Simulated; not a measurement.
**SnTe: a tetragonal deformation path**

The task, for SnTe: follow a tetragonal deformation at fixed volume.

Method: DFT PBE+D3(BJ), scalar-relativistic, plane waves, PAW.

3 further runs of the same task are left out: 1 that didn't finish, 2 set aside as unsound or not needed.

## Step 1: The system as given

Symmetry: Pm-3m, No. 221, cubic system. Conventional cell: a = 3.826 Å, b = 3.826 Å, c = 3.826 Å, α = 90.00°, β = 90.00°, γ = 90.00°. Sn (site symmetry m-3m) is surrounded by 8 Te at 3.31 Å. Te (site symmetry m-3m) is surrounded by 8 Sn at 3.31 Å.

Coordinates:

```
CELL_PARAMETERS angstrom
3.82589 0.00000 0.00000
0.00000 3.82589 0.00000
0.00000 0.00000 3.82589
ATOMIC_POSITIONS crystal
Sn 0.00000 0.00000 0.00000
Te 0.50000 0.50000 0.50000
```

It goes back to an entry of the Materials Project, which need not be the stable form.

This cell was relaxed beforehand with the same method: volume 28.00 Å³/atom, gap on the mesh none (metal).

## Step 2: The undisturbed cell

input.yaml

```yaml
crystal:
  lattice:
    - [3.8258851498, 0.0, 0.0]
    - [0.0, 3.8258851498, 0.0]
    - [0.0, 0.0, 3.8258851498]
  atoms:
    - { symbol: Sn, position: [0.0, 0.0, 0.0] }
    - { symbol: Te, position: [0.5, 0.5, 0.5] }
basis:
  ecutwfc: 420
kpoints:
  mp_grid: { grid: [18, 18, 18] }
hamiltonian:
  xc: pbe
  dispersion: d3bj
scf:
  occupations: { method: gaussian, width: 0.15 }
output:
  forces: true
  stress: true
  eigenvalues: true
```

On the command line:

```
$ dft run input.yaml --threads 1 --pin off --max-ram 2560MiB --backend cpu --events-out ev --progress --plain --runs-dir out
```

Standard output (excerpt; [...] marks lines left out):

```text
Warning: RAYON_NUM_THREADS=1 ignored (pool sized by the plan → 1); use --threads N
[...]
Pseudopotentials: kind: paw
Pseudopotential: Sn, paw, valence charge 14, recommended cutoff 420 eV (normal), Sn.paw
Pseudopotential: Te, paw, valence charge 16, recommended cutoff 420 eV (normal), Te.paw
Functional definition: PBE
[...]
Crystal: 2 atoms, lattice volume = 56.001 Å³
Basis set: ecut = 420 eV, 1045 PW (Γ), exchange–correlation on 54×54×54 points (8 copies of the dense FFT grid, shifted against one another)
Bands: 19, of which v1, the nominal top of the filled ones, is band 15 counted from 1 (14 counted from 0)
Symmetry: 48 space group operations
Space group: Pm-3m (ITA 221), of the structure as read, at distance tolerance 3.8e-5 Å
k-points: 220 of 5832
[...]
SCF iter   1: F=—  HF=-13005.140408 eV  |F-HF|=—  |Δ(HF+E_count)|=         —  Δρ=1.39e-3  dr2=9.74e-4  ethr=1.77e-3  ⟨swp⟩=5.6  Hψ=20374  notcnv=0
[...]
SCF iter   6: F=-13005.139270 eV  HF=-13005.139270 eV  |F-HF|=2.88e-9  |Δ(HF+E_count)|=   4.85e-8  Δρ=4.14e-6  dr2=7.49e-9  ethr=2.61e-10  ⟨swp⟩=3.1  Hψ=18760  notcnv=0
[...]
SCF converged after 6 iterations
Free energy (F): -13005.139270 eV
[...]
E sigma→0 (E₀):  -13005.131656 eV
Entropy (-TS):   -0.015227 eV (-7.614 meV/atom)
Fermi energy:    10.865501 eV
[...]
--- Forces (eV/Å), atoms counted from 1 ---
  atom   1  Sn     0.00000000    -0.00000000     0.00000000
  atom   2  Te     0.00000000    -0.00000000     0.00000000
[...]
--- Stress (GPa, compression-positive) ---
       -0.209647       0.000000       0.000000
        0.000000      -0.209647       0.000000
        0.000000       0.000000      -0.209647
  P = ⅓ Tr σ = -0.2096 GPa (-2.096 kbar)
--- Band table (eV; the first three rows and the last of 220) ---
  k-point 0: bands = ["-25.8258", "-25.8258", "-25.8194", "-25.8194", "-25.8194", "-10.7551", "-10.7551", "-10.7093", "-10.7093", "-10.7093", "-1.8815", "5.7415", "8.9875", "8.9875", "8.9875", "14.3236", "14.3236", "16.6258", "16.6258"]
[...]
```

It took 13 s on 1 thread of Arm Neoverse V1, shared host; peak memory 0.46 GiB.

Reference values: F = -13005.1393 eV; pressure -0.21 GPa; largest force 0.000 eV/Å; gap on the mesh none (metal).

## Step 3: Variant: mixing.algorithm anderson, mixing.beta 0.1

Changes to input.yaml since step 2:

```diff
@@ -17,5 +17,6 @@
   occupations: { method: gaussian, width: 0.15 }
+  mixing: { algorithm: anderson, beta: 0.1 }
 output:
   forces: true
+  eigenvalues: true
   stress: true
-  eigenvalues: true
```

On the command line:

```
$ dft run input.yaml --threads 1 --pin off --max-ram 2560MiB --backend cpu --events-out ev --progress --plain --runs-dir out
```

Standard output (excerpt; [...] marks lines left out):

```text
Warning: RAYON_NUM_THREADS=1 ignored (pool sized by the plan → 1); use --threads N
[...]
Pseudopotentials: kind: paw
Pseudopotential: Sn, paw, valence charge 14, recommended cutoff 420 eV (normal), Sn.paw
Pseudopotential: Te, paw, valence charge 16, recommended cutoff 420 eV (normal), Te.paw
Functional definition: PBE
[...]
Crystal: 2 atoms, lattice volume = 56.001 Å³
Basis set: ecut = 420 eV, 1045 PW (Γ), exchange–correlation on 54×54×54 points (8 copies of the dense FFT grid, shifted against one another)
Bands: 19, of which v1, the nominal top of the filled ones, is band 15 counted from 1 (14 counted from 0)
Symmetry: 48 space group operations
Space group: Pm-3m (ITA 221), of the structure as read, at distance tolerance 3.8e-5 Å
k-points: 220 of 5832
[...]
SCF iter   1: F=—  HF=-13005.140408 eV  |F-HF|=—  |Δ(HF+E_count)|=         —  Δρ=1.39e-3  dr2=9.74e-4  ethr=1.77e-3  ⟨swp⟩=5.6  Hψ=20374  notcnv=0
[...]
SCF converged after 11 iterations
Stability not checked: this state was not tested for a lower state beside it, because the mixer in use, unlike msr1, does not test its closes by its own steps (another_mixer; see scf.mixing.algorithm and scf.lower_state_search)
Free energy (F): -13005.139270 eV
[...]
E sigma→0 (E₀):  -13005.131656 eV
Entropy (-TS):   -0.015227 eV (-7.614 meV/atom)
Fermi energy:    10.865475 eV
[...]
--- Forces (eV/Å), atoms counted from 1 ---
  atom   1  Sn     0.00000000    -0.00000000     0.00000000
  atom   2  Te     0.00000000    -0.00000000    -0.00000000
[...]
--- Stress (GPa, compression-positive) ---
       -0.209547       0.000000       0.000000
        0.000000      -0.209547       0.000000
        0.000000       0.000000      -0.209547
  P = ⅓ Tr σ = -0.2095 GPa (-2.095 kbar)
--- Band table (eV; the first three rows and the last of 220) ---
  k-point 0: bands = ["-25.8261", "-25.8261", "-25.8196", "-25.8196", "-25.8196", "-10.7551", "-10.7551", "-10.7092", "-10.7092", "-10.7092", "-1.8816", "5.7415", "8.9875", "8.9875", "8.9875", "14.3236", "14.3236", "16.6258", "16.6258"]
[...]
```

Wall time 18 s (1 thread of Arm Neoverse V1, shared host); peak memory 0.46 GiB.

```tsv
run	ending	energy change	pressure (GPa)	gap (eV)	force (eV/Å)	cycles	time
step 2	converged	0	-0.2	0.00	0.00	6	13 s
variant	converged	0.0 meV/atom	-0.2	0.00	0.00	11	18 s
```

With the changed mixing the energy agrees within 0.5 meV/atom. Cost: 11 SCF cycles against 6.

## Step 4: Next: a tetragonal deformation path

At fixed volume and fractional coordinates, lengths along (0.000, 0.000, 1.000) are scaled against those across it; ρ is that ratio over its starting value.

## Step 5: At ρ = 0.707

Changes to input.yaml since step 2:

```diff
@@ -2,5 +2,5 @@
   lattice:
-    - [3.8258851498, 0.0, 0.0]
-    - [0.0, 3.8258851498, 0.0]
-    - [0.0, 0.0, 3.8258851498]
+    - [4.2946270719, 0.0, 0.0]
+    - [0.0, 4.2946270719, 0.0]
+    - [0.0, 0.0, 3.0363013399]
   atoms:
```

On the command line:

```
$ dft run input.yaml --threads 1 --pin off --max-ram 2560MiB --backend cpu --events-out ev --progress --plain --runs-dir out
```

Standard output (excerpt; [...] marks lines left out):

```text
Warning: RAYON_NUM_THREADS=1 ignored (pool sized by the plan → 1); use --threads N
[...]
Pseudopotentials: kind: paw
Pseudopotential: Sn, paw, valence charge 14, recommended cutoff 420 eV (normal), Sn.paw
Pseudopotential: Te, paw, valence charge 16, recommended cutoff 420 eV (normal), Te.paw
Functional definition: PBE
[...]
Crystal: 2 atoms, lattice volume = 56.001 Å³
Basis set: ecut = 420 eV, 1067 PW (Γ), exchange–correlation on 60×60×48 points (8 copies of the dense FFT grid, shifted against one another)
Bands: 19, of which v1, the nominal top of the filled ones, is band 15 counted from 1 (14 counted from 0)
Symmetry: 16 space group operations
Space group: P4/mmm (ITA 123), of the structure as read, at distance tolerance 3.8e-5 Å
k-points: 550 of 5832
[...]
SCF iter   1: F=—  HF=-13004.859745 eV  |F-HF|=—  |Δ(HF+E_count)|=         —  Δρ=1.49e-3  dr2=1.91e-3  ethr=1.77e-3  ⟨swp⟩=5.7  Hψ=51307  notcnv=0
[...]
SCF iter   7: F=-13004.858122 eV  HF=-13004.858122 eV  |F-HF|=4.23e-8  |Δ(HF+E_count)|=   1.28e-7  Δρ=9.33e-6  dr2=3.30e-8  ethr=3.33e-10  ⟨swp⟩=5.9  Hψ=41833  notcnv=0
[...]
SCF converged after 7 iterations
Free energy (F): -13004.858122 eV
[...]
E sigma→0 (E₀):  -13004.853098 eV
Entropy (-TS):   -0.010048 eV (-5.024 meV/atom)
Fermi energy:    11.326790 eV
[...]
--- Forces (eV/Å), atoms counted from 1 ---
  atom   1  Sn     0.00000000     0.00000000     0.00000000
  atom   2  Te     0.00000000     0.00000000     0.00000000
[...]
--- Stress (GPa, compression-positive) ---
       -1.036209       0.000000       0.000000
        0.000000      -1.036209       0.000000
        0.000000       0.000000       9.415031
  P = ⅓ Tr σ = 2.4475 GPa (24.475 kbar)
--- Band table (eV; the first three rows and the last of 550) ---
  k-point 0: bands = ["-26.1109", "-26.0083", "-26.0083", "-25.9378", "-25.9367", "-10.8140", "-10.6544", "-10.6454", "-10.5466", "-10.5466", "-2.2217", "4.1237", "7.4103", "7.4103", "13.2349", "13.7629", "14.6517", "14.6517", "18.3804"]
[...]
```

It took 34 s on 1 thread of Arm Neoverse V1, shared host; peak memory 0.69 GiB.

## Step 6: At ρ = 1.414

Changes to input.yaml since step 5:

```diff
@@ -2,5 +2,5 @@
   lattice:
-    - [4.2946270719, 0.0, 0.0]
-    - [0.0, 4.2946270719, 0.0]
-    - [0.0, 0.0, 3.0363013399]
+    - [3.4086477659, 0.0, 0.0]
+    - [0.0, 3.4086477659, 0.0]
+    - [0.0, 0.0, 4.819827941]
   atoms:
```

On the command line:

```
$ dft run input.yaml --threads 1 --pin off --max-ram 2560MiB --backend cpu --events-out ev --progress --plain --runs-dir out
```

Standard output (excerpt; [...] marks lines left out):

```text
Warning: RAYON_NUM_THREADS=1 ignored (pool sized by the plan → 1); use --threads N
[...]
Pseudopotentials: kind: paw
Pseudopotential: Sn, paw, valence charge 14, recommended cutoff 420 eV (normal), Sn.paw
Pseudopotential: Te, paw, valence charge 16, recommended cutoff 420 eV (normal), Te.paw
Functional definition: PBE
[...]
Crystal: 2 atoms, lattice volume = 56.001 Å³
Basis set: ecut = 420 eV, 1061 PW (Γ), exchange–correlation on 48×48×72 points (8 copies of the dense FFT grid, shifted against one another)
Bands: 19, of which v1, the nominal top of the filled ones, is band 15 counted from 1 (14 counted from 0)
Symmetry: 16 space group operations
Space group: P4/mmm (ITA 123), of the structure as read, at distance tolerance 3.8e-5 Å
k-points: 550 of 5832
[...]
SCF iter   1: F=—  HF=-13004.766604 eV  |F-HF|=—  |Δ(HF+E_count)|=         —  Δρ=1.09e-3  dr2=1.51e-3  ethr=1.77e-3  ⟨swp⟩=5.7  Hψ=51521  notcnv=0
[...]
SCF iter   7: F=-13004.765166 eV  HF=-13004.765166 eV  |F-HF|=5.71e-9  |Δ(HF+E_count)|=   1.01e-7  Δρ=3.65e-6  dr2=6.04e-9  ethr=3.33e-10  ⟨swp⟩=5.0  Hψ=37911  notcnv=0
[...]
SCF converged after 7 iterations
Free energy (F): -13004.765166 eV
[...]
E sigma→0 (E₀):  -13004.756700 eV
Entropy (-TS):   -0.016932 eV (-8.466 meV/atom)
Fermi energy:    11.229319 eV
[...]
--- Forces (eV/Å), atoms counted from 1 ---
  atom   1  Sn    -0.00000000     0.00000000     0.00000000
  atom   2  Te     0.00000000    -0.00000000    -0.00000000
[...]
--- Stress (GPa, compression-positive) ---
        1.018167       0.000000       0.000000
        0.000000       1.018167      -0.000000
        0.000000      -0.000000      -2.591210
  P = ⅓ Tr σ = -0.1850 GPa (-1.850 kbar)
--- Band table (eV; the first three rows and the last of 550) ---
  k-point 0: bands = ["-26.0598", "-26.0320", "-26.0254", "-26.0212", "-26.0212", "-10.6889", "-10.6711", "-10.5999", "-10.5999", "-10.5444", "-2.0360", "4.1617", "6.3779", "11.0526", "11.0526", "15.3593", "15.9469", "16.3540", "16.7882"]
[...]
```

Run time: 34 s. Hardware: 1 thread of Arm Neoverse V1, shared host; peak memory 0.69 GiB.

## Step 7: At ρ = 0.850

Changes to input.yaml since step 6:

```diff
@@ -2,5 +2,5 @@
   lattice:
-    - [3.4086477659, 0.0, 0.0]
-    - [0.0, 3.4086477659, 0.0]
-    - [0.0, 0.0, 4.819827941]
+    - [4.0388614329, 0.0, 0.0]
+    - [0.0, 4.0388614329, 0.0]
+    - [0.0, 0.0, 3.433032218]
   atoms:
```

On the command line:

```
$ dft run input.yaml --threads 1 --pin off --max-ram 2560MiB --backend cpu --events-out ev --progress --plain --runs-dir out
```

Standard output (excerpt; [...] marks lines left out):

```text
[...]
SCF converged after 6 iterations
Free energy (F): -13005.079129 eV
[...]
E sigma→0 (E₀):  -13005.073665 eV
Entropy (-TS):   -0.010928 eV (-5.464 meV/atom)
Fermi energy:    11.065210 eV
[...]
--- Forces (eV/Å), atoms counted from 1 ---
  atom   1  Sn     0.00000000     0.00000000     0.00000000
  atom   2  Te     0.00000000    -0.00000000     0.00000000
[...]
--- Stress (GPa, compression-positive) ---
       -0.192150       0.000000       0.000000
        0.000000      -0.192150       0.000000
        0.000000       0.000000       1.621281
  P = ⅓ Tr σ = 0.4123 GPa (4.123 kbar)
--- Band table (eV; the first three rows and the last of 550) ---
  k-point 0: bands = ["-25.9210", "-25.8871", "-25.8871", "-25.8398", "-25.8371", "-10.7377", "-10.6939", "-10.6704", "-10.6439", "-10.6439", "-1.9383", "5.3211", "8.2043", "8.2043", "10.9121", "13.7593", "15.5867", "16.0333", "16.0333"]
[...]
```

Run time: 32 s. Hardware: 1 thread of Arm Neoverse V1, shared host; peak memory 0.69 GiB.

## Step 8: ρ = 1.200

Changes to input.yaml since step 7:

```diff
@@ -2,5 +2,5 @@
   lattice:
-    - [4.0388614329, 0.0, 0.0]
-    - [0.0, 4.0388614329, 0.0]
-    - [0.0, 0.0, 3.433032218]
+    - [3.6002957683, 0.0, 0.0]
+    - [0.0, 3.6002957683, 0.0]
+    - [0.0, 0.0, 4.320354922]
   atoms:
```

On the command line:

```
$ dft run input.yaml --threads 1 --pin off --max-ram 2560MiB --backend cpu --events-out ev --progress --plain --runs-dir out
```

Standard output (excerpt; [...] marks lines left out):

```text
[...]
SCF converged after 7 iterations
Free energy (F): -13004.998570 eV
[...]
E sigma→0 (E₀):  -13004.992029 eV
Entropy (-TS):   -0.013083 eV (-6.541 meV/atom)
Fermi energy:    11.021831 eV
[...]
--- Forces (eV/Å), atoms counted from 1 ---
  atom   1  Sn     0.00000000     0.00000000     0.00000000
  atom   2  Te     0.00000000     0.00000000     0.00000000
[...]
--- Stress (GPa, compression-positive) ---
        2.063034       0.000000       0.000000
        0.000000       2.063034       0.000000
        0.000000       0.000000      -3.975415
  P = ⅓ Tr σ = 0.0502 GPa (0.502 kbar)
--- Band table (eV; the first three rows and the last of 550) ---
  k-point 0: bands = ["-25.8893", "-25.8876", "-25.8810", "-25.8810", "-25.8752", "-10.7384", "-10.7158", "-10.6727", "-10.6727", "-10.6528", "-1.9226", "5.2118", "7.3728", "10.0191", "10.0191", "14.3720", "15.1155", "16.3302", "16.7229"]
[...]
```

Wall time 37 s (1 thread of Arm Neoverse V1, shared host); peak memory 0.69 GiB.

## Step 9: Changing settings: mp_grid.grid [22, 22, 22]

Changes to input.yaml since step 8:

```diff
@@ -11,3 +11,3 @@
 kpoints:
-  mp_grid: { grid: [18, 18, 18] }
+  mp_grid: { grid: [22, 22, 22] }
 hamiltonian:
@@ -19,3 +19,3 @@
   forces: true
+  eigenvalues: true
   stress: true
-  eigenvalues: true
```

On the command line:

```
$ dft run input.yaml --threads 1 --pin off --max-ram 2560MiB --backend cpu --events-out ev --progress --plain --runs-dir out
```

Standard output (excerpt; [...] marks lines left out):

```text
Warning: RAYON_NUM_THREADS=1 ignored (pool sized by the plan → 1); use --threads N
[...]
Pseudopotentials: kind: paw
Pseudopotential: Sn, paw, valence charge 14, recommended cutoff 420 eV (normal), Sn.paw
Pseudopotential: Te, paw, valence charge 16, recommended cutoff 420 eV (normal), Te.paw
Functional definition: PBE
[...]
Crystal: 2 atoms, lattice volume = 56.001 Å³
Basis set: ecut = 420 eV, 1103 PW (Γ), exchange–correlation on 50×50×60 points (8 copies of the dense FFT grid, shifted against one another)
Bands: 19, of which v1, the nominal top of the filled ones, is band 15 counted from 1 (14 counted from 0)
Symmetry: 16 space group operations
Space group: P4/mmm (ITA 123), of the structure as read, at distance tolerance 3.8e-5 Å
k-points: 936 of 10648
[...]
SCF iter   1: F=—  HF=-13005.000056 eV  |F-HF|=—  |Δ(HF+E_count)|=         —  Δρ=1.02e-3  dr2=5.91e-4  ethr=1.77e-3  ⟨swp⟩=5.6  Hψ=86973  notcnv=0
[...]
SCF iter   6: F=-13004.998860 eV  HF=-13004.998860 eV  |F-HF|=2.82e-8  |Δ(HF+E_count)|=   7.25e-8  Δρ=8.13e-6  dr2=2.89e-8  ethr=3.33e-10  ⟨swp⟩=6.4  Hψ=85048  notcnv=0
[...]
SCF converged after 6 iterations
Free energy (F): -13004.998860 eV
[...]
E sigma→0 (E₀):  -13004.992390 eV
Entropy (-TS):   -0.012940 eV (-6.470 meV/atom)
Fermi energy:    11.029125 eV
[...]
--- Forces (eV/Å), atoms counted from 1 ---
  atom   1  Sn    -0.00000000     0.00000000     0.00000000
  atom   2  Te     0.00000000     0.00000000     0.00000000
[...]
--- Stress (GPa, compression-positive) ---
        2.028071       0.000000       0.000000
        0.000000       2.028071       0.000000
        0.000000       0.000000      -3.934310
  P = ⅓ Tr σ = 0.0406 GPa (0.406 kbar)
--- Band table (eV; the first three rows and the last of 936) ---
  k-point 0: bands = ["-25.8893", "-25.8875", "-25.8809", "-25.8809", "-25.8751", "-10.7382", "-10.7161", "-10.6729", "-10.6729", "-10.6526", "-1.9228", "5.2119", "7.3728", "10.0189", "10.0189", "14.3719", "15.1154", "16.3299", "16.7231"]
[...]
```

Run time: 54 s. Hardware: 1 thread of Arm Neoverse V1, shared host; peak memory 0.95 GiB.

```tsv
run	ending	energy change	pressure (GPa)	gap (eV)	force (eV/Å)	cycles	time
step 8	converged	0	0.1	0.00	0.00	7	37 s
variant	converged	-0.1 meV/atom	0.0	0.00	0.00	6	54 s
```

Changing the k-point mesh hardly moves the energy: -0.1 meV/atom. Cost: 6 SCF cycles against 7, 54 s against 37 s.

## Step 10: Point ρ = 0.780

Changes to input.yaml since step 8:

```diff
@@ -2,5 +2,5 @@
   lattice:
-    - [3.6002957683, 0.0, 0.0]
-    - [0.0, 3.6002957683, 0.0]
-    - [0.0, 0.0, 4.320354922]
+    - [4.1562378633, 0.0, 0.0]
+    - [0.0, 4.1562378633, 0.0]
+    - [0.0, 0.0, 3.2418655334]
   atoms:
```

On the command line:

```
$ dft run input.yaml --threads 1 --pin off --max-ram 2560MiB --backend cpu --events-out ev --progress --plain --runs-dir out
```

Standard output (excerpt; [...] marks lines left out):

```text
Warning: RAYON_NUM_THREADS=1 ignored (pool sized by the plan → 1); use --threads N
[...]
Pseudopotentials: kind: paw
Pseudopotential: Sn, paw, valence charge 14, recommended cutoff 420 eV (normal), Sn.paw
Pseudopotential: Te, paw, valence charge 16, recommended cutoff 420 eV (normal), Te.paw
Functional definition: PBE
[...]
Crystal: 2 atoms, lattice volume = 56.001 Å³
Basis set: ecut = 420 eV, 1091 PW (Γ), exchange–correlation on 60×60×48 points (8 copies of the dense FFT grid, shifted against one another)
Bands: 19, of which v1, the nominal top of the filled ones, is band 15 counted from 1 (14 counted from 0)
Symmetry: 16 space group operations
Space group: P4/mmm (ITA 123), of the structure as read, at distance tolerance 3.8e-5 Å
k-points: 550 of 5832
[...]
SCF iter   1: F=—  HF=-13005.023613 eV  |F-HF|=—  |Δ(HF+E_count)|=         —  Δρ=1.39e-3  dr2=2.46e-3  ethr=1.77e-3  ⟨swp⟩=5.6  Hψ=51001  notcnv=0
[...]
SCF iter   7: F=-13005.021862 eV  HF=-13005.021862 eV  |F-HF|=1.93e-8  |Δ(HF+E_count)|=   1.47e-7  Δρ=5.60e-6  dr2=1.31e-8  ethr=3.33e-10  ⟨swp⟩=5.8  Hψ=44088  notcnv=0
[...]
SCF converged after 7 iterations
Free energy (F): -13005.021862 eV
[...]
E sigma→0 (E₀):  -13005.016758 eV
Entropy (-TS):   -0.010207 eV (-5.103 meV/atom)
Fermi energy:    11.267897 eV
[...]
--- Forces (eV/Å), atoms counted from 1 ---
  atom   1  Sn    -0.00000000    -0.00000000     0.00000000
  atom   2  Te     0.00000000     0.00000000     0.00000000
[...]
--- Stress (GPa, compression-positive) ---
       -0.802263       0.000000       0.000000
        0.000000      -0.802263       0.000000
        0.000000       0.000000       4.056508
  P = ⅓ Tr σ = 0.8173 GPa (8.173 kbar)
--- Band table (eV; the first three rows and the last of 550) ---
  k-point 0: bands = ["-26.0007", "-25.9448", "-25.9448", "-25.8861", "-25.8846", "-10.7538", "-10.6750", "-10.6595", "-10.6036", "-10.6036", "-2.0330", "4.8233", "7.8235", "7.8235", "12.1462", "13.4974", "15.4586", "15.4586", "16.7370"]
[...]
```

Run time: 34 s. Hardware: 1 thread of Arm Neoverse V1, shared host; peak memory 0.69 GiB.

(Part 1 of 2 ends here.)
